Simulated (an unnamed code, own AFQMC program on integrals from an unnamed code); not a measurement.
# The nitrogen atom (quartet): quantum Monte Carlo beside coupled cluster, def2-SVP

How near does AFQMC come to the top of the ladder for the nitrogen atom (quartet)?

Program: unnamed code, Gaussian basis, and an in-house AFQMC program on its integrals; all values are calculated. Level of theory: def2-SVP, frozen cores. These are calculated values, not measurements.

To be run: Full CI; PBE (unrestricted); r2SCAN (unrestricted); PBE0 (unrestricted); B3LYP (unrestricted); wB97M-V (unrestricted); B2PLYP (unrestricted); CCSD(T) on UHF; Full CI; Full CI (sextet); CCSDT(Q) on UHF; CCSDTQ on UHF; Phaseless AFQMC, CISD trial on UHF; Phaseless AFQMC, single-determinant trial on UHF; Free-projection AFQMC, CISD trial on UHF.

## (1) The atom

A free atom, in its lowest state of this spin that the program finds.

1 atom, charge 0, spin multiplicity 4.

## (2) Full CI

in.yaml reads:

```yaml
crystal:
  periodic: [false, false, false]
  atoms:
    - {symbol: N, position_ang: [0.000000, 0.000000, 0.000000]}
basis:
  gaussian: {orbitals: def2-SVP}
magnetization: {spin_polarized: false, initial_magnetization: 3}
correlation: {method: fci, electrons: outside_noble_gas}
```

Launch:

```
dft run in.yaml --threads 1 --pin off --events-out ev --progress --plain --max-ram 24576MiB --backend cuda --devices 0, --max-vram 18GiB
```

Output:

```text
Functional definition: HF
  name "HF"
  cite "Fock, Z. Phys. 61, 126 (1930) doi:10.1007/BF01340294"
  parent pbe
  exchange = exact_x
  correlation = 0
91 factors; integrals over basis functions are off by at most 7.2e-8 eV
mean field evaluation 1: about -1477.8997 eV, gradient 9.0e0 eV
mean field evaluation 2: about -1477.8997 eV, gradient 9.0e0 eV
mean field evaluation 4: about -1478.4715 eV, gradient 7.9e-1 eV
mean field evaluation 8: about -1478.4742 eV, gradient 1.0e-5 eV
mean field -1478.47420872 eV, -54.3329250246 hartree, gradient 1.5e-6 eV, S^2 3.750000; 0 other end points of the search recorded, 0 dependent functions left out
mean field evaluation 16: about -1478.5724 eV, gradient 1.6e-2 eV
1 core orbitals not correlated: weight in the atoms' cores, before any rotation towards them, 1.000 or more for the frozen orbitals, at most 0.000 for the correlated occupied ones
reference -1478.47420872 eV, -54.3329250246 hartree; 4, 1 occupied and 9, 12 virtual orbitals, 91 factors
state -1480.89202448 eV, -54.4217781151 hartree
Total energy: -1480.89202448 eV, -54.4217781151 hartree
```

Wall time 9 s (1 × NVIDIA H100 80GB HBM3 with 1 thread of AMD EPYC 7R13 (Zen 3), shared host).

From the report: 1,220 determinants, symmetry Au.

## (3) PBE (unrestricted)

in.yaml reads:

```yaml
crystal:
  periodic: [false, false, false]
  atoms:
    - {symbol: N, position_ang: [0.000000, 0.000000, 0.000000]}
basis:
  gaussian: {orbitals: def2-SVP}
magnetization: {spin_polarized: true, initial_magnetization: 3}
hamiltonian: {xc: {name: PBE}}
output: {orbitals: {seedname: orbitals}}
```

Launch:

```
dft run in.yaml --threads 1 --pin off --events-out ev --progress --plain --max-ram 8192MiB --backend cpu
```

Output:

```text
Functional definition: PBE
  name "PBE"
  cite "Perdew, Burke & Ernzerhof, Phys. Rev. Lett. 77, 3865 (1996) doi:10.1103/PhysRevLett.77.3865"
  parent pbe
  parameter kappa = 0.804
  parameter beta = 0.06672455060314922
  exchange = pbe_x(kappa = kappa, mu = beta*pi^2/3)
  correlation = pbe_c(beta = beta)
70 factors; integrals over basis functions are off by at most 1.4e-4 eV
mean field evaluation 1: about -1481.9075 eV, gradient 6.2e0 eV
mean field evaluation 2: about -1481.9942 eV, gradient 4.7e0 eV
mean field evaluation 4: about -1482.1113 eV, gradient 1.4e-2 eV
mean field evaluation 8: about -1482.1111 eV, gradient 9.3e-6 eV
mean field -1482.11109189 eV, -54.4665780161 hartree, gradient 9.3e-6 eV, S^2 3.751994; 0 other end points of the search recorded, 0 dependent functions left out
reference -1482.11109928 eV, -54.4665782876 hartree; 5, 2 occupied and 9, 12 virtual orbitals, 70 factors
Total energy: -1482.11109928 eV, -54.4665782876 hartree
```

It took 0.21 s on 1 thread of AMD EPYC 7R13 (Zen 3), shared host.

From the report: ⟨S²⟩ of the determinant 3.752 (pure quartet: 3.75).

## (4) r2SCAN (unrestricted)

in.yaml: that of step 3 with these lines changed.

```diff
@@ -7,3 +7,2 @@
 magnetization: {spin_polarized: true, initial_magnetization: 3}
-hamiltonian: {xc: {name: PBE}}
-output: {orbitals: {seedname: orbitals}}
+hamiltonian: {xc: {name: r2SCAN}}
```

Launched as before.

Output:

```text
Functional definition: r2SCAN
  name "r2SCAN"
  cite "Furness, Kaplan, Ning, Perdew & Sun, J. Phys. Chem. Lett. 11, 8208 (2020) doi:10.1021/acs.jpclett.0c02405"
  cite "Furness, Kaplan, Ning, Perdew & Sun, J. Phys. Chem. Lett. 11, 9248 (2020) doi:10.1021/acs.jpclett.0c03077"
  parent r2scan
  parameter k0 = 0.174
  parameter k1 = 0.065
  parameter a1 = 4.9479
  exchange = r2scan_x(k0 = k0, k1 = k1, a1 = a1)
  correlation = r2scan_c
70 factors; integrals over basis functions are off by at most 1.4e-4 eV
mean field evaluation 1: about -1483.3195 eV, gradient 4.9e0 eV
mean field evaluation 2: about -1483.3988 eV, gradient 2.9e0 eV
mean field evaluation 4: about -1483.4436 eV, gradient 5.1e-2 eV
mean field evaluation 8: about -1483.4397 eV, gradient 8.6e-4 eV
mean field -1483.43973994 eV, -54.5154049313 hartree, gradient 1.1e-5 eV, S^2 3.754621; 0 other end points of the search recorded, 0 dependent functions left out
reference -1483.43974213 eV, -54.5154050116 hartree; 5, 2 occupied and 9, 12 virtual orbitals, 70 factors
Total energy: -1483.43974213 eV, -54.5154050116 hartree
```

Wall time 0.42 s (1 thread of AMD EPYC 7R13 (Zen 3), shared host).

From the report: ⟨S²⟩ of the determinant 3.755 (pure quartet: 3.75).

## (5) PBE0 (unrestricted)

in.yaml: that of step 4 with these lines changed.

```diff
@@ -7,2 +7,3 @@
 magnetization: {spin_polarized: true, initial_magnetization: 3}
-hamiltonian: {xc: {name: r2SCAN}}
+hamiltonian: {xc: {name: PBE0}}
+output: {orbitals: {seedname: orbitals}}
```

Launched as before.

Output:

```text
Functional definition: PBE0
  name "PBE0"
  cite "Adamo & Barone, J. Chem. Phys. 110, 6158 (1999) doi:10.1063/1.478522"
  cite "Perdew, Burke & Ernzerhof, Phys. Rev. Lett. 77, 3865 (1996) doi:10.1103/PhysRevLett.77.3865"
  parent pbe
  parameter a = 0.25
  parameter kappa = 0.804
  parameter beta = 0.06672455060314922
  exchange = (1 - a)*pbe_x(kappa = kappa, mu = beta*pi^2/3) + a*exact_x
  correlation = pbe_c(beta = beta)
70 factors; integrals over basis functions are off by at most 1.4e-4 eV
mean field evaluation 1: about -1482.3688 eV, gradient 3.9e0 eV
mean field evaluation 2: about -1482.4295 eV, gradient 1.9e0 eV
mean field evaluation 4: about -1482.4485 eV, gradient 8.0e-2 eV
mean field evaluation 8: about -1482.4485 eV, gradient 3.0e-4 eV
mean field -1482.44854442 eV, -54.4789791679 hartree, gradient 2.7e-7 eV, S^2 3.752521; 0 other end points of the search recorded, 0 dependent functions left out
reference -1482.44854994 eV, -54.4789793707 hartree; 5, 2 occupied and 9, 12 virtual orbitals, 70 factors
Total energy: -1482.44854994 eV, -54.4789793707 hartree
```

Run time: 0.37 s. Hardware: 1 thread of AMD EPYC 7R13 (Zen 3), shared host.

From the report: ⟨S²⟩ of the determinant 3.753 (pure quartet: 3.75).

## (6) B3LYP (unrestricted)

in.yaml: that of step 5 with these lines changed.

```diff
@@ -7,3 +7,2 @@
 magnetization: {spin_polarized: true, initial_magnetization: 3}
-hamiltonian: {xc: {name: PBE0}}
-output: {orbitals: {seedname: orbitals}}
+hamiltonian: {xc: {name: B3LYP}}
```

Launched as before.

Output, cut to the lines that bear on the results:

```text
Functional definition: B3LYP
  name "B3LYP"
  cite "Stephens, Devlin, Chabalowski & Frisch, J. Phys. Chem. 98, 11623 (1994) doi:10.1021/j100096a001"
  cite "Becke, Phys. Rev. A 38, 3098 (1988) doi:10.1103/PhysRevA.38.3098"
  cite "Lee, Yang & Parr, Phys. Rev. B 37, 785 (1988) doi:10.1103/PhysRevB.37.785"
  cite "Vosko, Wilk & Nusair, Can. J. Phys. 58, 1200 (1980) doi:10.1139/p80-159"
[...]
70 factors; integrals over basis functions are off by at most 1.4e-4 eV
[...]
mean field -1484.04856854 eV, -54.5377789697 hartree, gradient 1.5e-6 eV, S^2 3.752921; 0 other end points of the search recorded, 0 dependent functions left out
reference -1484.04864365 eV, -54.5377817298 hartree; 5, 2 occupied and 9, 12 virtual orbitals, 70 factors
Total energy: -1484.04864365 eV, -54.5377817298 hartree
```

Run time: 0.19 s. Hardware: 1 thread of AMD EPYC 7R13 (Zen 3), shared host.

From the report: ⟨S²⟩ of the determinant 3.753 (pure quartet: 3.75).

## (7) wB97M-V (unrestricted)

in.yaml: that of step 6 with these lines changed.

```diff
@@ -7,2 +7,3 @@
 magnetization: {spin_polarized: true, initial_magnetization: 3}
-hamiltonian: {xc: {name: B3LYP}}
+hamiltonian: {xc: {name: wB97M-V}}
+output: {orbitals: {seedname: orbitals}}
```

The command is unchanged.

Output, cut to the lines that bear on the results:

```text
Functional definition: wB97M-V
  name "wB97M-V"
  cite "Mardirossian & Head-Gordon, J. Chem. Phys. 144, 214110 (2016) doi:10.1063/1.4952647"
  cite "Becke, J. Chem. Phys. 107, 8554 (1997) doi:10.1063/1.475007"
  cite "Vydrov & Van Voorhis, J. Chem. Phys. 133, 244103 (2010) doi:10.1063/1.3521275"
  # Of w^i u^j: cxij and so on, Table III.
[...]
  gx(w, u) = 1 - cx + cx01*u + cx10*w
  gss(w, u) = css00 + css04*u^4 + css10*w + css20*w^2 + css43*w^4*u^3
  gos(w, u) = cos00 + cos10*w + (cos20 + cos21*u)*w^2 + (cos60 + cos61*u)*w^6
[...]
      + integral(e_c_pw_mod_opposite_spin*gos(b97_w_opposite, b97_u_opposite)) + vv10(b, c)
70 factors; integrals over basis functions are off by at most 1.4e-4 eV
27 factors; integrals over basis functions are off by at most 4.2e-5 eV
[...]
mean field -1483.71224840 eV, -54.5254194323 hartree, gradient 6.3e-6 eV, S^2 3.753012; 0 other end points of the search recorded, 0 dependent functions left out
reference -1483.71225827 eV, -54.5254197951 hartree; 5, 2 occupied and 9, 12 virtual orbitals, 70 factors
Total energy: -1483.71225827 eV, -54.5254197951 hartree
```

It took 0.43 s on 1 thread of AMD EPYC 7R13 (Zen 3), shared host.

From the report: ⟨S²⟩ of the determinant 3.753 (pure quartet: 3.75).

## (8) B2PLYP (unrestricted)

in.yaml reads:

```yaml
crystal:
  periodic: [false, false, false]
  atoms:
    - {symbol: N, position_ang: [0.000000, 0.000000, 0.000000]}
basis:
  gaussian: {orbitals: def2-SVP}
magnetization: {spin_polarized: true, initial_magnetization: 3}
hamiltonian: {xc: {name: B2PLYP}}
correlation: {electrons: outside_noble_gas}
```

Same command.

Output, cut to the lines that bear on the results:

```text
Functional definition: B2PLYP
  name "B2PLYP"
  cite "Grimme, J. Chem. Phys. 124, 034108 (2006) doi:10.1063/1.2148954"
  cite "Becke, Phys. Rev. A 38, 3098 (1988) doi:10.1103/PhysRevA.38.3098"
  cite "Lee, Yang & Parr, Phys. Rev. B 37, 785 (1988) doi:10.1103/PhysRevB.37.785"
[...]
70 factors; integrals over basis functions are off by at most 1.4e-4 eV
[...]
mean field -1482.29490464 eV, -54.4733330100 hartree, gradient 6.8e-6 eV, S^2 3.754065; 0 other end points of the search recorded, 0 dependent functions left out
1 core orbitals not correlated: weight in the atoms' cores, before any rotation towards them, 1.000 or more for the frozen orbitals, at most 0.000 for the correlated occupied ones
reference -1482.29495292 eV, -54.4733347843 hartree; 4, 1 occupied and 9, 12 virtual orbitals, 70 factors
second order -2.22704510 eV of doubles, -0.00000000 eV of singles
Total energy: -1482.89625510 eV, -54.4954322317 hartree
```

Wall time 0.19 s (1 thread of AMD EPYC 7R13 (Zen 3), shared host).

From the report: ⟨S²⟩ of the determinant 3.754 (pure quartet: 3.75).

## (9) CCSD(T) on UHF

in.yaml reads:

```yaml
crystal:
  periodic: [false, false, false]
  atoms:
    - {symbol: N, position_ang: [0.000000, 0.000000, 0.000000]}
basis:
  gaussian: {orbitals: def2-SVP}
magnetization: {spin_polarized: true, initial_magnetization: 3}
correlation: {method: ccsd_t, electrons: outside_noble_gas, hamiltonian_folder: ham}
```

Launch:

```
dft run in.yaml --threads 1 --pin off --events-out ev --progress --plain --max-ram 24576MiB --backend cuda --devices 0, --max-vram 18GiB
```

Output, cut to the lines that bear on the results:

```text
Functional definition: HF
  name "HF"
  cite "Fock, Z. Phys. 61, 126 (1930) doi:10.1007/BF01340294"
  parent pbe
[...]
70 factors; integrals over basis functions are off by at most 1.4e-4 eV
[...]
mean field -1478.57238136 eV, -54.3365328025 hartree, gradient 7.5e-7 eV, S^2 3.756787; 0 other end points of the search recorded, 0 dependent functions left out
1 core orbitals not correlated: weight in the atoms' cores, before any rotation towards them, 1.000 or more for the frozen orbitals, at most 0.000 for the correlated occupied ones
reference -1478.57238136 eV, -54.3365328025 hartree; 4, 1 occupied and 9, 12 virtual orbitals, 70 factors
second order -1.89356569 eV of doubles, -0.00000000 eV of singles
cycle   1  -2.21450805 eV  change   -3.2e-1 eV  update   2.6e-2
[...]
cycle   8  -2.29856471 eV  change   -2.7e-6 eV  update   2.0e-7
perturbative correction -0.01942309 eV, -0.0007137854 hartree
Total energy: -1480.89036916 eV, -54.4217172830 hartree
```

It took 4.6 s on 1 × NVIDIA H100 80GB HBM3 with 1 thread of AMD EPYC 7R13 (Zen 3), shared host.

From the report: ⟨S²⟩ of the determinant 3.757 (pure quartet: 3.75); correlation -2.3180 eV; T1 0.004; largest double amplitude 0.04.

This run also writes the integrals to the folder ham.

## (10) Full CI

in.yaml reads:

```yaml
hamiltonian:
  integrals:
    folder: ../ham
correlation: {method: fci}
```

Launched as before.

Output:

```text
Functional definition: HF
  name "HF"
  cite "Fock, Z. Phys. 61, 126 (1930) doi:10.1007/BF01340294"
  parent pbe
  exchange = exact_x
  correlation = 0
reference -1478.57238136 eV, -54.3365328025 hartree; 4, 1 occupied and 9, 12 virtual orbitals, 70 factors
state -1480.89525266 eV, -54.4218967485 hartree
Total energy: -1480.89525266 eV, -54.4218967485 hartree
```

It took 6.5 s on 1 × NVIDIA H100 80GB HBM3 with 1 thread of AMD EPYC 7R13 (Zen 3), shared host.

From the report: 1,220 determinants.

(Continued in part 2 of 2.)
